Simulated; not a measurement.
# Al2BC3: a trial structure relaxed, part 3 of 3

Aim: relax a trial structure of Al2BC3 and see where it ends.

DFT PBE, scalar-relativistic, plane waves, PAW. The steps go on from the part before.

### 5 Another rough relaxation

The end of the coarse run is made exact in the group found at a tolerance of 0.06 Å and reduced to its primitive cell.

input.yaml

```yaml
crystal:
  lattice:
    - [4.7165508996, 0.0, 0.0]
    - [-2.3582754498, 4.0846528973, 0.0]
    - [0.0, 0.0, 3.1607487968]
  atoms:
    - { symbol: Al, position: [0.3333333333, 0.6666666667, 0.0] }
    - { symbol: Al, position: [0.6666666667, 0.3333333333, 0.0] }
    - { symbol: B, position: [0.0, 0.0, 0.0] }
    - { symbol: C, position: [0.5, 0.0, 0.5] }
    - { symbol: C, position: [0.0, 0.5, 0.5] }
    - { symbol: C, position: [0.5, 0.5, 0.5] }
basis:
  ecutwfc: 420
kpoints:
  mp_grid: { grid: [6, 6, 6] }
hamiltonian:
  xc: pbe
scf:
  occupations: { method: gaussian, width: 0.1 }
  lower_state_search: "off"
output:
  forces: true
  stress: true
  eigenvalues: true
relax:
  adjacent_minimum: "off"
  f_tol: 0.04
  max_steps: 70
  cell: { stress_tol: 0.4 }
```

Launch:

```console
> dft run input.yaml --threads 1 --pin off --max-ram 2560MiB --backend cpu --events-out ev --progress --plain --runs-dir out
```

Output (excerpt; [...] marks lines left out):

```text
[...]
relax step   3: F+E_penalty+E_count = -1972.80320820 eV  Δ(F+E_penalty+E_count) = -1.317e-4 eV  max|allowed force component| = 4.472e-17 eV/Å  Δτ_max = 0.0000 Å  P = -0.128 GPa  Ω = 60.981 Å³  stress off target by 2.34e-1 GPa  SCF on the basis re-selected at this cell (its energy is not [...]
SCF converged after 6 iterations
Free energy (F): -1972.803208 eV
[...]
E sigma→0 (E₀):  -1972.796594 eV
[...]
    - [-2.36406173409992, 4.0946750356904476, 0.0]
    - [0.0, 0.0, 3.14983746107529]
  atoms:
    - { symbol: Al, position: [0.3333333333333333, 0.6666666666666667, 0.0] }
    - { symbol: Al, position: [0.6666666666666667, 0.3333333333333333, 0.0] }
    - { symbol: B, position: [9.635299301303984e-36, 4.846012741272086e-35, 0.0] }
    - { symbol: C, position: [0.5, -1.4407064906484582e-35, 0.49999999999999994] }
    - { symbol: C, position: [0.0, 0.5, 0.49999999999999994] }
    - { symbol: C, position: [0.5, 0.5, 0.49999999999999994] }
```

Wall time 14 s (1 thread of Intel Xeon at 2.50GHz (Skylake/Cascade Lake), shared host); peak memory 0.36 GiB.

### 6 Spin check on a coarse mesh

input.yaml

```yaml
crystal:
  lattice:
    - [4.7281234682, 0.0, 0.0]
    - [-2.3640617341, 4.0946750357, 0.0]
    - [0.0, 0.0, 3.1498374611]
  atoms:
    - { symbol: Al, position: [0.3333333333, 0.6666666667, 0.0] }
    - { symbol: Al, position: [0.6666666667, 0.3333333333, 0.0] }
    - { symbol: B, position: [0.0, 0.0, 0.0] }
    - { symbol: C, position: [0.5, 0.0, 0.5], spin: 1.0 }
    - { symbol: C, position: [0.0, 0.5, 0.5], spin: 1.0 }
    - { symbol: C, position: [0.5, 0.5, 0.5], spin: 1.0 }
basis:
  ecutwfc: 420
kpoints:
  mp_grid: { grid: [6, 6, 6] }
hamiltonian:
  xc: pbe
scf:
  occupations: { method: gaussian, width: 0.1 }
  lower_state_search: "off"
output:
  forces: true
  stress: true
  eigenvalues: true
  populations: true
magnetization:
  spin_polarized: true
```

Launch:

```console
> dft run input.yaml --threads 1 --pin off --max-ram 2560MiB --backend cpu --events-out ev --progress --plain --runs-dir out
```

Output (excerpt; [...] marks lines left out):

```text
[...]
SCF converged after 18 iterations
Magnetization: -0.0000 μB (10.5000 up, 10.5000 down)
Absolute magnetization: 0.0000 μB (∫|ρ↑−ρ↓|, with the PAW one-centre terms)
Spin contamination: 0.0000 ħ² per cell (⟨S²⟩ above its minimum at these occupations)
[...]
--- Löwdin populations: 6 sites ---
  site symbol       q [e]    m [muB]
     0     Al      2.0669    -0.0000
     1     Al      2.0669    -0.0000
     2      B      2.9791    -0.0000
     3      C      4.5580    -0.0000
     4      C      4.5580    -0.0000
     5      C      4.5580    -0.0000
  spilling = 0.010153 (of n_electrons = 21.000000)
```

Run time: 18 s. Hardware: 1 thread of Intel Xeon at 2.50GHz (Skylake/Cascade Lake), shared host; peak memory 0.37 GiB.

Per atom:

```csv
atom,Löwdin electrons
Al1,2.07
Al2,2.07
B3,2.98
C4,4.56
C5,4.56
C6,4.56
```

The Löwdin counts miss 0.21 of the 21 electrons, which the atomic orbitals do not span, so they are no charges.

The same cell is solved with trial moments on C. The largest site moment that stays is 0.00 μB and the cell's total 0.00 μB. The workflow keeps spin only above 0.25 μB on a site, so the next run goes without spin.

### 7 Final relaxation

The end of the coarse run is made exact in the group found at a tolerance of 0.06 Å and reduced to its primitive cell.

input.yaml

```yaml
crystal:
  lattice:
    - [4.7281234682, 0.0, 0.0]
    - [-2.3640617341, 4.0946750357, 0.0]
    - [0.0, 0.0, 3.1498374611]
  atoms:
    - { symbol: Al, position: [0.3333333333, 0.6666666667, 0.0] }
    - { symbol: Al, position: [0.6666666667, 0.3333333333, 0.0] }
    - { symbol: B, position: [0.0, 0.0, 0.0] }
    - { symbol: C, position: [0.5, 0.0, 0.5] }
    - { symbol: C, position: [0.0, 0.5, 0.5] }
    - { symbol: C, position: [0.5, 0.5, 0.5] }
basis:
  ecutwfc: 420
kpoints:
  mp_grid: { grid: [12, 12, 12] }
hamiltonian:
  xc: pbe
scf:
  occupations: { method: gaussian, width: 0.1 }
output:
  forces: true
  stress: true
  eigenvalues: true
relax:
  adjacent_minimum: "off"
  f_tol: 0.01
  max_steps: 80
  cell: { stress_tol: 0.05 }
```

Launch:

```console
> dft run input.yaml --threads 1 --pin off --max-ram 2560MiB --backend cpu --events-out ev --progress --plain --runs-dir out
```

Output:

```text
Warning: RAYON_NUM_THREADS=1 ignored (pool sized by the plan → 1); use --threads N
[... 10 set-up lines as earlier in the session ...]
Crystal: 6 atoms, lattice volume = 60.981 Å³
Basis set: ecut = 420 eV, 1217 PW (Γ), exchange–correlation on 64×64×48 points (8 copies of the dense FFT grid, shifted against one another)
Bands: 17, of which v1, the nominal top of the filled ones, is band 11 counted from 1 (10 counted from 0)
[... 1 set-up line as earlier in the session ...]
Space group: P6/mmm (ITA 191), of the structure as read, at distance tolerance 3.9e-5 Å
k-points: 133 of 1728
[... 10 set-up lines as earlier in the session ...]
SCF iter   1: F=—  HF=-1972.770704 eV  |F-HF|=—  |Δ(HF+E_count)|=         —  Δρ=6.35e-3  dr2=2.83e-2  ethr=1.77e-3  ⟨swp⟩=5.9  Hψ=12614  notcnv=0
preconditioner: auto → none  [metal: Δε(μ)=0.002 eV  Ē_g=8.650 eV  σ=0.100 eV  W_gap=0.01  n_scr=8 (ndim 8)  ℏωp=21.8 eV  f_vac=0.000  D(μ)=1.97/eV (n_scr^D=8)  sad-step TF]
SCF iter   2: F=—  HF=-1972.768322 eV  |F-HF|=—  |Δ(HF+E_count)|=   2.38e-3  Δρ=3.93e-3  dr2=1.40e-2  ethr=1.35e-4  ⟨swp⟩=1.0  Hψ=3325  notcnv=0
SCF iter   3: F=—  HF=-1972.765771 eV  |F-HF|=—  |Δ(HF+E_count)|=   2.55e-3  Δρ=5.13e-4  dr2=1.17e-4  ethr=6.65e-5  ⟨swp⟩=2.3  Hψ=3293  notcnv=0
SCF iter   4: F=—  HF=-1972.765786 eV  |F-HF|=—  |Δ(HF+E_count)|=   1.55e-5  Δρ=1.46e-4  dr2=1.23e-5  ethr=5.58e-7  ⟨swp⟩=2.1  Hψ=3436  notcnv=0
SCF iter   5: F=—  HF=-1972.765795 eV  |F-HF|=—  |Δ(HF+E_count)|=   8.25e-6  Δρ=2.53e-5  dr2=1.78e-7  ethr=5.85e-8  ⟨swp⟩=2.0  Hψ=3442  notcnv=0
SCF iter   6: F=-1972.765795 eV  HF=-1972.765795 eV  |F-HF|=4.79e-9  |Δ(HF+E_count)|=   2.88e-7  Δρ=3.54e-6  dr2=4.56e-9  ethr=4.76e-10  ⟨swp⟩=7.8  Hψ=11274  notcnv=0
SCF 1 converged in 6 iterations: F = -1972.765795 eV  dr2 = 4.56e-9
relax step   1: F+E_penalty+E_count = -1972.76579486 eV  Δ(F+E_penalty+E_count) = +0.000e0 eV  max|allowed force component| = 3.701e-17 eV/Å  Δτ_max = 0.0000 Å  P = -0.018 GPa  Ω = 60.981 Å³  (6 SCF iters, dr2 threshold 1.00e-7 eV, accepted)
Crystal: 6 atoms, lattice volume = 60.995 Å³
[... 2 set-up lines as earlier in the session ...]
iter 1 solved again at ethr=9.25e-8 eV; its pass at ethr=3.10e-3 eV (dr2=1.94e-5 eV) is discarded
SCF iter   1: F=—  HF=-1972.765790 eV  |F-HF|=—  |Δ(HF+E_count)|=         —  Δρ=1.20e-4  dr2=1.87e-5  ethr=9.25e-8  ⟨swp⟩=2.5  Hψ=13691  notcnv=0
preconditioner: auto → none  [metal: Δε(μ)=0.039 eV  Ē_g=8.661 eV  σ=0.100 eV  W_gap=0.22  n_scr=8 (ndim 8)  ℏωp=21.8 eV  f_vac=0.000  D(μ)=2.11/eV (n_scr^D=8)]
SCF iter   2: F=—  HF=-1972.765797 eV  |F-HF|=—  |Δ(HF+E_count)|=   6.79e-6  Δρ=4.09e-5  dr2=1.64e-6  ethr=8.90e-8  ⟨swp⟩=1.0  Hψ=2261  notcnv=0
iter 3 did not close the SCF: its close was put off for the readings that it lacked (scf_convergence_deferred on its scf_iter line)
SCF iter   3: F=-1972.765797 eV  HF=-1972.765797 eV  |F-HF|=5.63e-9  |Δ(HF+E_count)|=   3.30e-7  Δρ=7.70e-6  dr2=2.64e-8  ethr=7.80e-9  ⟨swp⟩=1.2  Hψ=2295  notcnv=0
iter 4 did not close the SCF: its close was put off for the readings that it lacked (scf_convergence_deferred on its scf_iter line)
SCF iter   4: F=-1972.765797 eV  HF=-1972.765797 eV  |F-HF|=4.15e-10  |Δ(HF+E_count)|=   4.94e-9  Δρ=1.13e-6  dr2=4.45e-10  ethr=1.26e-10  ⟨swp⟩=2.5  Hψ=3344  notcnv=0
iter 5 did not close the SCF: its close was put off for the readings that it lacked (scf_convergence_deferred on its scf_iter line)
SCF iter   5: F=-1972.765797 eV  HF=-1972.765797 eV  |F-HF|=1.14e-11  |Δ(HF+E_count)|=  5.11e-10  Δρ=1.90e-7  dr2=1.21e-11  ethr=2.12e-12  ⟨swp⟩=2.2  Hψ=3526  notcnv=0
SCF iter   6: F=-1972.765797 eV  HF=-1972.765797 eV  |F-HF|=0.00e0  |Δ(HF+E_count)|=  1.41e-11  Δρ=2.94e-8  dr2=7.05e-13  ethr=1.00e-12  ⟨swp⟩=1.1  Hψ=5177  notcnv=0
SCF 2 converged in 6 iterations: F = -1972.765797 eV  dr2 = 7.05e-13
relax step   2: F+E_penalty+E_count = -1972.76579696 eV  Δ(F+E_penalty+E_count) = -2.095e-6 eV  max|allowed force component| = 3.701e-17 eV/Å  Δτ_max = 0.0000 Å  P = -0.010 GPa  Ω = 60.995 Å³  energy of the carried Pulay correction = -1.669e-5 eV  (6 SCF iters, dr2 threshold 5.63e-8 eV, accepted)
[... 1 set-up line as earlier in the session ...]
iter 1 solved again at ethr=6.39e-8 eV; its pass at ethr=3.10e-3 eV (dr2=1.34e-5 eV) is discarded
SCF iter   1: F=—  HF=-1972.765800 eV  |F-HF|=—  |Δ(HF+E_count)|=         —  Δρ=2.35e-6  dr2=1.14e-9  ethr=6.39e-8  ⟨swp⟩=3.0  Hψ=18815  notcnv=0
eigensolver tolerance schedule: the retry pair's looser diagonalisation over-reported the residual by 11772.91 of it (diagonalisation noise at 0.32 of the residual, at the tolerance the schedule requests for it); recorded, not acted on — ethr = c·dr2/N_el stays at c = 1.0e-1
preconditioner: auto → none  [metal: Δε(μ)=0.041 eV  Ē_g=8.660 eV  σ=0.100 eV  W_gap=0.23  n_scr=8 (ndim 8)  ℏωp=21.8 eV  f_vac=0.000  D(μ)=2.11/eV (n_scr^D=8)]
SCF iter   2: F=—  HF=-1972.765810 eV  |F-HF|=—  |Δ(HF+E_count)|=   1.00e-5  Δρ=1.39e-6  dr2=7.02e-10  ethr=5.43e-12  ⟨swp⟩=3.2  Hψ=4935  notcnv=0
SCF iter   3: F=—  HF=-1972.765810 eV  |F-HF|=—  |Δ(HF+E_count)|=  1.46e-10  Δρ=9.83e-7  dr2=2.24e-10  ethr=3.34e-12  ⟨swp⟩=1.0  Hψ=2261  notcnv=0
iter 4 did not close the SCF: its close was put off for the readings that it lacked (scf_convergence_deferred on its scf_iter line)
SCF iter   4: F=-1972.765810 eV  HF=-1972.765810 eV  |F-HF|=1.59e-12  |Δ(HF+E_count)|=  3.61e-10  Δρ=1.42e-7  dr2=1.05e-11  ethr=1.07e-12  ⟨swp⟩=2.0  Hψ=3576  notcnv=0
iter 5 did not close the SCF: its close was put off for the readings that it lacked (scf_convergence_deferred on its scf_iter line)
SCF iter   5: F=-1972.765810 eV  HF=-1972.765810 eV  |F-HF|=0.00e0  |Δ(HF+E_count)|=  1.82e-12  Δρ=7.23e-8  dr2=2.66e-12  ethr=1.00e-12  ⟨swp⟩=1.0  Hψ=2261  notcnv=0
iter 6 did not close the SCF: its close was put off for the readings that it lacked (scf_convergence_deferred on its scf_iter line)
SCF iter   6: F=-1972.765810 eV  HF=-1972.765810 eV  |F-HF|=2.27e-13  |Δ(HF+E_count)|=  9.09e-13  Δρ=4.31e-8  dr2=8.83e-13  ethr=1.00e-12  ⟨swp⟩=1.0  Hψ=2261  notcnv=0
iter 7 did not close the SCF: its close was put off for the readings that it lacked (scf_convergence_deferred on its scf_iter line)
SCF iter   7: F=-1972.765810 eV  HF=-1972.765810 eV  |F-HF|=0.00e0  |Δ(HF+E_count)|=    0.00e0  Δρ=2.17e-8  dr2=2.19e-13  ethr=1.00e-12  ⟨swp⟩=1.0  Hψ=2261  notcnv=0
SCF iter   8: F=-1972.765810 eV  HF=-1972.765810 eV  |F-HF|=0.00e0  |Δ(HF+E_count)|=  4.55e-13  Δρ=5.37e-9  dr2=1.34e-14  ethr=1.00e-12  ⟨swp⟩=1.3  Hψ=5507  notcnv=0
SCF 3 converged in 8 iterations: F = -1972.765810 eV  dr2 = 1.34e-14
relax step   3: F+E_penalty+E_count = -1972.76581015 eV  Δ(F+E_penalty+E_count) = -1.319e-5 eV  max|allowed force component| = 3.701e-17 eV/Å  Δτ_max = 0.0000 Å  P = -0.009 GPa  Ω = 60.995 Å³  stress off target by 4.07e-2 GPa  SCF on the basis re-selected at this cell (its energy is not comparable with the rows above)  (8 SCF iters)
basis re-selected at this cell: Δ(F+E_penalty+E_count) = -1.319e-5 eV, ΔP = +0.000 GPa vs the last step (what re-selecting the basis moved, of the pressure what is left beyond the Pulay correction that the steps carried, after the strain that the cell walked since its last selection, with what the two solves' SCF thresholds leave and, on support functions, any second-order correction that the steps lacked; it is no measure of the basis error at this ecutwfc). This SCF's stress stands 4.07e-2 GPa from its target on what of the cell is left free (relax.cell.stress_tol is 5.00e-2 GPa) and its largest allowed force component is 3.70e-17 eV/Å (relax.f_tol is 1.00e-2 eV/Å): within both
SCF converged after 8 iterations
Free energy (F): -1972.765810 eV
Harris-Foulkes:  -1972.765810 eV  (|F-HF|=0.00e0)
Internal energy: -1972.755277 eV  (E = F + TS)
E sigma→0 (E₀):  -1972.760543 eV
Entropy (-TS):   -0.010534 eV (-1.756 meV/atom)
Fermi energy:    8.515013 eV
--- Per-component energies (eV) ---
  E_band       = 52.940829
  E_kinetic    = 338.942444
  E_local      = -275.115676  (includes V_loc(G=0)·N_el)
  E_nonlocal   = 118.507536
  E_hartree    = 82.745739
  E_xc         = -251.716492
  E_vxc        = -269.398435  (∫ρ·V_xc dr)
  E_paw        = -1307.441239  (= ΣΔE_a)
  E_vpaw       = -25.486529  (= ΣTr[D̂ρ^β])
  E_aug_tail   = 0.000011  (compensation charges beyond the density's cutoff)
  E_ewald      = -678.677599
  E_smearing   = -0.010534  (= −TS)
  E_closure    = 0.000000  (closes the sum)
  Σ components = -1972.765810   (vs F -1972.765810, Δ=0.00e0)
--- Forces (eV/Å), atoms counted from 1 ---
  atom   1  Al     0.00000000    -0.00000000     0.00000000
  atom   2  Al    -0.00000000     0.00000000     0.00000000
  atom   3  B      0.00000000     0.00000000     0.00000000
  atom   4  C     -0.00000000     0.00000000     0.00000000
  atom   5  C      0.00000000     0.00000000     0.00000000
  atom   6  C     -0.00000000    -0.00000000     0.00000000
  max |Σ_I F_I| component: 2.89e-30 eV/Å
--- Stress (GPa, compression-positive) ---
        0.006474      -0.000000       0.000000
       -0.000000       0.006474       0.000000
        0.000000       0.000000      -0.040666
  P = ⅓ Tr σ = -0.0092 GPa (-0.092 kbar)
--- Band table (eV; the first three rows and the last of 133) ---
  k-point 0: bands = ["-6.7576", "-0.9222", "-0.9222", "0.3423", "3.1441", "3.1441", "3.2451", "4.8239", "8.2202", "8.2202", "10.8888", "10.8888", "11.0666", "12.0673", "12.3287", "12.9650", "12.9650"]
  k-point 1: bands = ["-6.6772", "-0.8582", "-0.8582", "0.3999", "2.9794", "3.2277", "3.2277", "4.6782", "7.8696", "7.8696", "10.7601", "10.7601", "11.6177", "12.0914", "12.1140", "12.8545", "12.8545"]
  k-point 2: bands = ["-6.4407", "-0.6710", "-0.6710", "0.5637", "2.1215", "3.4755", "3.4755", "4.6468", "7.0256", "7.0256", "10.3238", "10.3238", "11.2591", "12.1565", "12.6420", "12.6420", "13.2496"]
  k-point 132: bands = ["-3.2786", "-3.2786", "-0.3763", "0.8078", "0.8078", "1.6894", "5.6461", "5.6461", "5.9409", "5.9816", "10.0810", "10.0810", "10.1928", "10.3110", "10.3110", "11.5266", "14.4869"]
--- Relaxed structure (2 steps of the walk, 2 accepted, 1 SCFs on fresh bases) ---
  F+E_penalty+E_count = -1972.76581015 eV   max|allowed force component| = 3.701e-17 eV/Å   (the final SCF, on the basis selected at the relaxed cell)
  cell:  # Å, volume = 60.9947 Å³
    - [4.729490104394397, 0.0, 0.0]
    - [-2.3647450521971987, 4.095858577352665, 0.0]
    - [0.0, 0.0, 3.148711245663247]
  atoms:
    - { symbol: Al, position: [0.33333333333333326, 0.6666666666666666, 0.0] }
    - { symbol: Al, position: [0.6666666666666667, 0.33333333333333326, 0.0] }
    - { symbol: B, position: [2.1306949087387806e-36, -1.200372109969807e-35, 0.0] }
    - { symbol: C, position: [0.5, -9.921442949750446e-36, 0.49999999999999994] }
    - { symbol: C, position: [-2.7755575615628914e-17, 0.49999999999999994, 0.49999999999999994] }
    - { symbol: C, position: [0.5, 0.49999999999999994, 0.49999999999999994] }
```

Run time: 62 s. Hardware: 1 thread of Intel Xeon at 2.50GHz (Skylake/Cascade Lake), shared host; peak memory 0.44 GiB.

The steps of the relaxation:

| step | energy from step 1 (eV/cell) | largest force component (eV/Å) | pressure (GPa) | volume (Å³) |
| --- | --- | --- | --- | --- |
| 1 | 0.0000 | 0.0000 | -0.02 | 60.98 |
| 2 | 0.0000 | 0.0000 | -0.01 | 60.99 |
| 3 | 0.0000 | 0.0000 | -0.01 | 60.99 |

Step 1 is the start. Step 3 repeats the geometry before it on a plane-wave basis chosen anew for that cell, so its energy need not be comparable with the rows above.

|  | before | after | change |
| --- | --- | --- | --- |
| a (Å) | 4.728 | 4.729 | 0.0 % |
| b (Å) | 4.728 | 4.729 | 0.0 % |
| c (Å) | 3.150 | 3.149 | 0.0 % |
| volume (Å³/atom) | 10.16 | 10.17 | 0.0 % |
| shortest distance (Å) | 2.084 | 2.084 | 0.0 % |
| space group (0.01 Å) | P6/mmm | P6/mmm | same |

Forces and stress were held to the start's 24 operations: a distortion of lower symmetry was not tested.

### 8 Outcome

The summary covers parts 1 to 3. Changes of volume or cell count from the first structure of part 1.

```
                              quantity                                                                       value
symmetry at the end (tolerance 0.05 Å)                                                space group P6/mmm (No. 191)
                     conventional cell  a = 4.729 Å, b = 4.729 Å, c = 3.149 Å, α = 90.00°, β = 90.00°, γ = 120.00°
                                volume                                                               10.17 Å³/atom
              energy over the elements                                                               +1.83 eV/atom
                       gap on the mesh                                                                none (metal)
```

In words: The space group P6/mmm (No. 191) is kept, and the volume per atom shrinks by 21.3 % from the first guess. With a positive formation energy it can't be a ground state. No finished test with a distortion of lower symmetry is shown, so the end may be a saddle point. Other magnetic orders were not searched.
